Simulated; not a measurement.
# NiTe2 (P-3m1): seeking the equilibrium cell

Aim: the volume at which the pressure of NiTe2 (P-3m1) vanishes.

The COD entry's cell or inner coordinates are ideal or old and differ from later refinements, so a difference from it is no clean test against experiment.

Program: an electronic-structure code. Level of theory: DFT PBE+U (U_eff = 6.2 eV on Ni 3d), scalar-relativistic, plane waves, PAW. These are calculated values, not measurements.

The runs add the D3(BJ) dispersion term to the functional named.

### 1 The system as given

Symmetry: P-3m1, No. 164, trigonal system. Conventional cell: a = 3.861 Å, b = 3.861 Å, c = 5.297 Å, α = 90.00°, β = 90.00°, γ = 120.00°. Around Ni (site symmetry -3m) lie 6 Te at 2.59 Å. Te (site symmetry 3m) is surrounded by 3 Ni at 2.59 Å.

As a file:

```
CELL_PARAMETERS angstrom
3.86100 0.00000 0.00000
-1.93050 3.34372 0.00000
0.00000 0.00000 5.29700
ATOMIC_POSITIONS crystal
Ni 0.00000 0.00000 0.00000
Te 0.33333 0.66667 0.25000
Te 0.66667 0.33333 0.75000
```

Starting moments: Ni 4.00 μB.

### 2 First run, at the start cell

input.yaml

```yaml
crystal:
  lattice:
    - [3.861, 0.0, 0.0]
    - [-1.9305, 3.343724084, 0.0]
    - [0.0, 0.0, 5.297]
  atoms:
    - { symbol: Ni, position: [0.0, 0.0, 0.0], spin: 4.0 }
    - { symbol: Te, position: [0.3333333333, 0.6666666667, 0.25] }
    - { symbol: Te, position: [0.6666666667, 0.3333333333, 0.75] }
basis:
  ecutwfc: 420
  ecutrho_ratio: 4
kpoints:
  mp_grid: { grid: [4, 4, 3] }
hamiltonian:
  xc: pbe
  hubbard: { sites: [{ species: Ni, l: d, u_eff: 6.2 }] }
  dispersion: d3bj
scf:
  occupations: { method: gaussian, width: 0.05 }
output:
  forces: true
  stress: true
  eigenvalues: true
  populations: true
  hubbard: { sites: [{ species: Ni, l: d }] }
magnetization:
  spin_polarized: true
```

Launch:

```console
$ dft run input.yaml --threads 4 --pin off --max-ram 10240MiB --backend cpu --events-out ev --progress --plain --runs-dir out
```

Output, cut to the lines that bear on the results:

```text
Warning: where an SCF of this run starts from atoms to list the orders of its open shells, Ni (site 0, from 0) starts with 2.00 μB on its 3d shell, in the place of the 4.00 μB that the deck gives it: its open shells can hold no more by Hund's first rule. To start from spheres of the given [...]
Warning: RAYON_NUM_THREADS=4 ignored (pool sized by the plan → 4); use --threads N
Ni: projections on atomic orbitals take those of the free atom [Ne] 3s2 3p6 3d8 4s2, of charge +0.00 (hamiltonian.pseudopotentials.projection_atoms); the dataset's partial waves leave at most 1.6e-6 of an orbital's norm unspanned inside its sphere
Te: projections on atomic orbitals take those of the free atom [Kr] 4d10 5s2 5p4, of charge +0.00 (hamiltonian.pseudopotentials.projection_atoms); the dataset's partial waves leave at most 7.8e-6 of an orbital's norm unspanned inside its sphere
[...]
       -0.866354       0.076068       0.098807
        0.076068      -0.954190       0.057046
        0.098808       0.057047      -3.030708
  P = ⅓ Tr σ = -1.6171 GPa (-16.171 kbar)
--- Band table (eV; the first three rows and the last of 34) ---
[...]
Occupation matrices written to <dir>
--- Löwdin populations: 3 sites ---
  site symbol       q [e]    m [muB]
     0     Ni     17.6451     0.5125
     1     Te     16.0343    -0.0635
     2     Te     16.0343    -0.0635
  spilling = 0.005726 (of n_electrons = 50.000000)
--- Occupation matrices: 1 shell (run DFT+U table (all-electron-ortho-atomic); ε = 2.00e-2, under-converged) ---
  Ni0 d_3D: site group D3d (-3m)
  Ni0 d_3D up     Tr n = 4.7405  λ = 0.899 0.910 0.976 0.977 0.978  [2× yz 0.32 Eg(1.00) | 3× z2 0.33 Eg(0.67)]
  Ni0 d_3D dn     Tr n = 4.2190  λ = 0.597 0.698 0.973 0.975 0.976  [yz 0.48 Eg(1.00) | xz 0.50 Eg(1.00) | 3× z2 0.33 Eg(0.67)]
  Tr n, λ and their labels are of the run-group-symmetrised matrices; stabiliser: 4 of 24 elements of G0×{1,Θ} (closed), max defect 4.3e-15 at τ = 5.3e-3
```

It took 17 s on 4 threads of Arm Neoverse V1, shared host; peak memory 0.53 GiB.

Result: volume 22.795 Å³/atom, pressure -1.62 GPa, a metal on this mesh, moments in the atoms' spheres Ni 0.53 μB.

### 3 The same volume, run 2

Edit input.yaml of step 2 so:

```diff
@@ -13,3 +13,3 @@
 kpoints:
-  mp_grid: { grid: [4, 4, 3] }
+  mp_grid: { grid: [8, 8, 6] }
 hamiltonian:
@@ -20,2 +20,3 @@
   occupations: { method: gaussian, width: 0.05 }
+  lower_state_search: "off"
 output:
@@ -28 +29,7 @@
   spin_polarized: true
+checkpoint:
+  read: start.run
+  write: ck
+  compress: false
+  write_wavefunctions: false
+  write_every: 100000
```

start.run holds the state that an earlier run reached from these same starting moments.

Launch:

```console
$ dft run input.yaml --threads 4 --pin off --max-ram 10240MiB --backend cpu --events-out ev --progress --plain --runs-dir out
```

Output:

```text
checkpoint.read: the saved state is not known to keep all of this run's symmetry; the run is made under 4 of its 12 symmetry operations, on 114 k-points of its mesh in the place of 50
Warning: RAYON_NUM_THREADS=4 ignored (pool sized by the plan → 4); use --threads N
Ni: projections on atomic orbitals take those of the free atom [Ne] 3s2 3p6 3d8 4s2, of charge +0.00 (hamiltonian.pseudopotentials.projection_atoms); the dataset's partial waves leave at most 1.6e-6 of an orbital's norm unspanned inside its sphere
Te: projections on atomic orbitals take those of the free atom [Kr] 4d10 5s2 5p4, of charge +0.00 (hamiltonian.pseudopotentials.projection_atoms); the dataset's partial waves leave at most 7.8e-6 of an orbital's norm unspanned inside its sphere
Engine: dft, aarch64-unknown-linux-gnu
Pseudopotentials: kind: paw
Pseudopotential: Ni, paw, valence charge 18, recommended cutoff 420 eV (normal), Ni.paw
Pseudopotential: Te, paw, valence charge 16, recommended cutoff 420 eV (normal), Te.paw
Functional definition: PBE
  parameter kappa = 0.804
  parameter beta = 0.06672455060314922
  exchange = pbe_x(kappa = kappa, mu = beta*pi^2/3)
  correlation = pbe_c(beta = beta)
Crystal: 3 atoms, lattice volume = 68.385 Å³
Basis set: ecut = 420 eV, 1325 PW (Γ), exchange–correlation on 54×54×72 points (8 copies of the dense FFT grid, shifted against one another)
Bands: 33, of which v1, the nominal top of the filled ones, is band 25 counted from 1 (24 counted from 0)
Symmetry: 4 space group operations
k-points: 114 of 384
Non-local potential: Ni, projectors of the file, l = 0: 3, l = 1: 2, l = 2: 3, l = 3: 1
Non-local potential: Te, projectors of the file, l = 0: 2, l = 1: 2, l = 2: 2, l = 3: 2
PAW form: soft (Blöchl's): semilocal exchange-correlation on the pseudo side does not see the compensation charge
PAW one-centre angular grid: Ni, 590 points (default); XC on 64 Gauss nodes
PAW one-centre angular grid: Te, 590 points (default); XC on 64 Gauss nodes
Initial density: read from a saved state, or passed on in memory by an earlier SCF of this step, an earlier step, the calling program or the single point that the run made first
Stability of the state it starts from, as read at its close in the collinear treatment: not read negative (lowest Ritz value 0.23 of the free energy's curvature over one without interaction, by its minimisation under the symmetry group of the SCF that read it); nothing settles its magnetic order
Starting moments: Σ|m| = 4 μB on 1 of 3 sites; this step starts from the density that it was given
Initial wavefunctions: pseudopotential atomic-orbital guess
Functional: x = pbe(κ = 0.804, μ = 0.2195149727645171), c = pbe(β = 0.06672455060314922)
iter 1 solved again at ethr=1.15e-5 eV; its pass at ethr=3.10e-3 eV (dr2=5.76e-3 eV) is discarded
SCF iter   1: F=—  HF=-19799.087414 eV  |F-HF|=—  |Δ(HF+E_count)|=         —  Δρ=1.81e-3 (↑1.81e-3 ↓1.51e-3)  dr2=5.86e-3  dr2_m=1.90e-4  M=0.376 μB ∫|m|=0.745 μB  β_m=0.30  ethr=1.15e-5  ⟨swp⟩=2.1  Hψ=47898  notcnv=0
preconditioner: auto → Kerker (q_TF=auto, 2.590 Å⁻¹)  [metal: Δε(μ)=0.015 eV  Ē_g=10.705 eV  σ=0.050 eV  W_gap=0.17  n_scr=22 (ndim 8)  ℏωp=21.1 eV  f_vac=0.011  D(μ)=1.23/eV (n_scr^D=2)]
spin=Collinear: Kerker preconditioning applied to the charge; magnetization (m = ρ↑ − ρ↓) channel mixes plain (no charge-response kernel on spin).
SCF iter   2: F=—  HF=-19799.087306 eV  |F-HF|=—  |Δ(HF+E_count)|=   1.08e-4  Δρ=1.34e-3 (↑6.37e-4 ↓1.34e-3)  dr2=8.69e-4  dr2_m=3.29e-4  M=0.376 μB ∫|m|=0.734 μB  β_m=0.32  ethr=1.15e-5  ⟨swp⟩=2.0  Hψ=9429  notcnv=0
SCF iter   3: F=—  HF=-19799.087421 eV  |F-HF|=—  |Δ(HF+E_count)|=   1.15e-4  Δρ=7.97e-4 (↑7.94e-4 ↓7.97e-4)  dr2=7.26e-4  dr2_m=1.92e-4  M=0.376 μB ∫|m|=0.735 μB  β_m=0.15  ethr=1.74e-6  ⟨swp⟩=2.0  Hψ=8798  notcnv=0
SCF iter   4: F=—  HF=-19799.087625 eV  |F-HF|=—  |Δ(HF+E_count)|=   2.04e-4  Δρ=8.90e-4 (↑3.91e-4 ↓8.90e-4)  dr2=2.26e-4  dr2_m=1.92e-4  M=0.375 μB ∫|m|=0.728 μB  β_m=0.19  ethr=1.45e-6  ⟨swp⟩=1.0  Hψ=7527  notcnv=0
SCF iter   5: F=—  HF=-19799.087936 eV  |F-HF|=—  |Δ(HF+E_count)|=   3.11e-4  Δρ=7.02e-4 (↑2.58e-4 ↓7.02e-4)  dr2=7.86e-5  dr2_m=1.27e-4  M=0.375 μB ∫|m|=0.720 μB  β_m=0.36  ethr=4.53e-7  ⟨swp⟩=2.9  Hψ=12628  notcnv=0
SCF iter   6: F=—  HF=-19799.088548 eV  |F-HF|=—  |Δ(HF+E_count)|=   6.12e-4  Δρ=3.03e-4 (↑2.80e-4 ↓3.03e-4)  dr2=7.94e-5  dr2_m=2.41e-5  M=0.373 μB ∫|m|=0.700 μB  β_m=0.79  ethr=1.57e-7  ⟨swp⟩=2.3  Hψ=13360  notcnv=0
SCF iter   7: F=—  HF=-19799.088815 eV  |F-HF|=—  |Δ(HF+E_count)|=   2.67e-4  Δρ=2.70e-4 (↑1.48e-4 ↓2.70e-4)  dr2=7.66e-5  dr2_m=6.83e-6  M=0.370 μB ∫|m|=0.683 μB  β_m=0.90  ethr=1.57e-7  ⟨swp⟩=2.1  Hψ=13222  notcnv=0
SCF iter   8: F=—  HF=-19799.088880 eV  |F-HF|=—  |Δ(HF+E_count)|=   6.56e-5  Δρ=9.49e-5 (↑8.86e-5 ↓9.49e-5)  dr2=5.79e-6  dr2_m=3.11e-6  M=0.368 μB ∫|m|=0.675 μB  β_m=0.95  ethr=1.53e-7  ⟨swp⟩=2.0  Hψ=11508  notcnv=0
SCF iter   9: F=—  HF=-19799.088913 eV  |F-HF|=—  |Δ(HF+E_count)|=   3.32e-5  Δρ=2.06e-4 (↑2.17e-5 ↓2.06e-4)  dr2=2.24e-5  dr2_m=7.38e-6  M=0.367 μB ∫|m|=0.673 μB  β_m=0.95  ethr=1.16e-8  ⟨swp⟩=2.6  Hψ=13550  notcnv=0
SCF iter  10: F=—  HF=-19799.088940 eV  |F-HF|=—  |Δ(HF+E_count)|=   2.70e-5  Δρ=1.85e-4 (↑3.25e-5 ↓1.85e-4)  dr2=2.07e-5  dr2_m=5.21e-6  M=0.368 μB ∫|m|=0.677 μB  β_m=0.97  ethr=1.16e-8  ⟨swp⟩=2.6  Hψ=13400  notcnv=0
SCF iter  11: F=—  HF=-19799.088952 eV  |F-HF|=—  |Δ(HF+E_count)|=   1.16e-5  Δρ=1.52e-4 (↑1.06e-4 ↓1.52e-4)  dr2=3.39e-5  dr2_m=4.17e-7  M=0.370 μB ∫|m|=0.683 μB  β_m=0.92  ethr=1.16e-8  ⟨swp⟩=2.5  Hψ=13692  notcnv=0  defer=1
SCF iter  12: F=—  HF=-19799.088949 eV  |F-HF|=—  |Δ(HF+E_count)|=   2.91e-6  Δρ=4.80e-5 (↑3.76e-5 ↓4.80e-5)  dr2=4.02e-6  dr2_m=3.93e-8  M=0.371 μB ∫|m|=0.684 μB  β_m=0.96  ethr=1.16e-8  ⟨swp⟩=2.1  Hψ=9269  notcnv=0  defer=1
SCF iter  13: F=—  HF=-19799.088949 eV  |F-HF|=—  |Δ(HF+E_count)|=   1.47e-7  Δρ=1.14e-5 (↑6.67e-6 ↓1.14e-5)  dr2=1.60e-7  dr2_m=1.03e-8  M=0.371 μB ∫|m|=0.685 μB  β_m=0.98  ethr=8.03e-9  ⟨swp⟩=1.4  Hψ=7509  notcnv=0  defer=1
iter 14 met the thresholds in force, and the SCF goes on: an eigenvalue changes by 0.98 meV, over its tolerance of 0.50 meV (output.eigenvalues, Limitations)
SCF iter  14: F=-19799.088949 eV  HF=-19799.088949 eV  |F-HF|=1.60e-8  |Δ(HF+E_count)|=   2.79e-7  Δρ=4.04e-6 (↑2.42e-6 ↓4.04e-6)  dr2=2.89e-8  dr2_m=1.50e-9  M=0.371 μB ∫|m|=0.686 μB  β_m=0.99  ethr=2.00e-10  ⟨swp⟩=6.4  Hψ=33491  notcnv=0
SCF iter  15: F=-19799.088949 eV  HF=-19799.088949 eV  |F-HF|=1.21e-9  |Δ(HF+E_count)|=   3.98e-8  Δρ=1.99e-6 (↑9.26e-7 ↓1.99e-6)  dr2=4.49e-9  dr2_m=2.95e-10  M=0.371 μB ∫|m|=0.686 μB  ethr=5.78e-11  ⟨swp⟩=2.0  Hψ=27112  notcnv=0
SCF 1 converged in 15 iterations: F = -19799.088949 eV  dr2 = 4.49e-9
SCF converged after 15 iterations
an eigenvalue changed by more than its tolerance at an iteration that met the thresholds in force, so the SCF went on 1 time: the last check found none over its tolerance
Magnetization: 0.3712 μB (25.1856 up, 24.8144 down)
Absolute magnetization: 0.6888 μB (∫|ρ↑−ρ↓|, with the PAW one-centre terms)
Spin contamination: 0.1071 ħ² per cell (⟨S²⟩ above its minimum at these occupations)
Per-site moments (μB) at R_I (Å): [(0.49255016737107293, 1.069540597423984), (-0.034190657356943176, 1.069540597423984), (-0.034190657356943176, 1.069540597423984)]
Free energy (F): -19799.088949 eV
Harris-Foulkes:  -19799.088949 eV  (|F-HF|=1.21e-9)
Internal energy: -19799.087319 eV  (E = F + TS)
E sigma→0 (E₀):  -19799.088134 eV
Entropy (-TS):   -0.001630 eV (-0.543 meV/atom)
Fermi energy:    12.164659 eV
--- Per-component energies (eV) ---
  E_band       = -824.986562
  E_kinetic    = 647.827542
  E_local      = -7050.528190  (includes V_loc(G=0)·N_el)
  E_nonlocal   = 24.198244
  E_hartree    = 3596.944895
  E_xc         = -333.492739
  E_vxc        = -317.861121  (∫ρ·V_xc dr)
  E_hubbard    = 2.409289  (on-site DFT+U / exact-exchange correction)
  E_vhub       = -22.961763  (the Hubbard potential's part of the band-sum identity)
  E_paw        = -10962.461294  (= ΣΔE_a)
  E_vpaw       = -1299.548369  (= ΣTr[D̂ρ^β])
  E_aug_tail   = 0.000191  (compensation charges beyond the density's cutoff)
  E_ewald      = -5722.527031
  E_disp       = -1.458227  (pairwise vdW)
  E_smearing   = -0.001630  (= −TS)
  E_closure    = 0.000000  (closes the sum)
  Σ components = -19799.088949   (vs F -19799.088949, Δ=0.00e0)
--- Forces (eV/Å), atoms counted from 1 ---
  atom   1  Ni     0.00000000     0.00000000     0.00000000
  atom   2  Te    -0.00001224    -0.00000707     0.09065390
  atom   3  Te     0.00001224     0.00000707    -0.09065390
  max |Σ_I F_I| component: 0.00e0 eV/Å
--- Stress (GPa, compression-positive) ---
       -1.180659       0.000137       0.000316
        0.000137      -1.180818       0.000182
        0.000309       0.000179      -2.713091
  P = ⅓ Tr σ = -1.6915 GPa (-16.915 kbar)
--- Band table (eV; the first three rows and the last of 228) ---
  k-point 0 ↑: bands = ["-90.3043", "-50.7599", "-50.7596", "-50.6972", "-25.0752", "-25.0745", "-25.0745", "-25.0729", "-25.0513", "-25.0513", "-25.0326", "-25.0326", "-25.0316", "-25.0316", "-1.4671", "1.8123", "5.8959", "7.2670", "7.2674", "8.0739", "8.0740", "8.8402", "12.5953", "12.5953", "12.7301", "12.7302", "14.5458", "15.8713", "17.8161", "18.7875", "18.7875", "21.9792", "21.9792"]
  k-point 1 ↑: bands = ["-90.3043", "-50.7599", "-50.7596", "-50.6972", "-25.0750", "-25.0733", "-25.0733", "-25.0731", "-25.0535", "-25.0534", "-25.0326", "-25.0326", "-25.0307", "-25.0307", "-1.3421", "1.3986", "6.4064", "7.2790", "7.2794", "8.0701", "8.0702", "8.9459", "12.3248", "12.3248", "13.0504", "13.0505", "13.8353", "16.0451", "18.0798", "18.4743", "18.4743", "21.0546", "21.0546"]
  k-point 2 ↑: bands = ["-90.3043", "-50.7599", "-50.7596", "-50.6972", "-25.0746", "-25.0735", "-25.0697", "-25.0697", "-25.0585", "-25.0585", "-25.0324", "-25.0324", "-25.0294", "-25.0294", "-0.9858", "0.5992", "7.2844", "7.3033", "7.3036", "8.0624", "8.0625", "9.4466", "12.1014", "12.1014", "12.3454", "13.3833", "13.3834", "16.5371", "17.9967", "17.9967", "18.3496", "20.2138", "20.2138"]
  k-point 113 ↓: bands = ["-89.6832", "-50.1548", "-50.1545", "-50.0952", "-25.0861", "-25.0852", "-25.0725", "-25.0714", "-25.0681", "-25.0661", "-25.0366", "-25.0362", "-25.0303", "-25.0294", "0.9163", "0.9176", "5.7231", "6.6283", "8.2938", "8.3519", "8.7034", "9.2474", "9.8961", "10.2437", "11.7961", "12.8443", "13.5622", "16.7189", "17.1838", "18.5120", "19.6130", "22.2055", "23.8517"]
Occupation matrices written to <dir>
--- Löwdin populations: 3 sites ---
  site symbol       q [e]    m [muB]
     0     Ni     17.6447     0.4721
     1     Te     16.0325    -0.0481
     2     Te     16.0325    -0.0481
  spilling = 0.005808 (of n_electrons = 50.000000)
--- Occupation matrices: 1 shell (run DFT+U table (all-electron-ortho-atomic); ε = 1.75e-3) ---
  Ni0 d_3D: site group D3d (-3m)
  Ni0 d_3D up     Tr n = 4.7222  λ = 0.894 0.894 0.977 0.978 0.978  [2× xz 0.31 Eg(1.00) | 3× z2 0.33 Eg(0.67)]
  Ni0 d_3D dn     Tr n = 4.2392  λ = 0.657 0.657 0.974 0.976 0.976  [2× xz 0.33 Eg(1.00) | 3× z2 0.33 Eg(0.67)]
  Tr n, λ and their labels are of the run-group-symmetrised matrices; stabiliser: 12 of 24 elements of G0×{1,Θ} (closed), max defect 2.7e-4 at τ = 3.7e-4
```

It took 15 s on 4 threads of Arm Neoverse V1, shared host; peak memory 0.79 GiB.

Result: volume 22.795 Å³/atom, pressure -1.69 GPa, no gap, moments in the atoms' spheres Ni 0.49 μB.

[end of part 1 of 4]
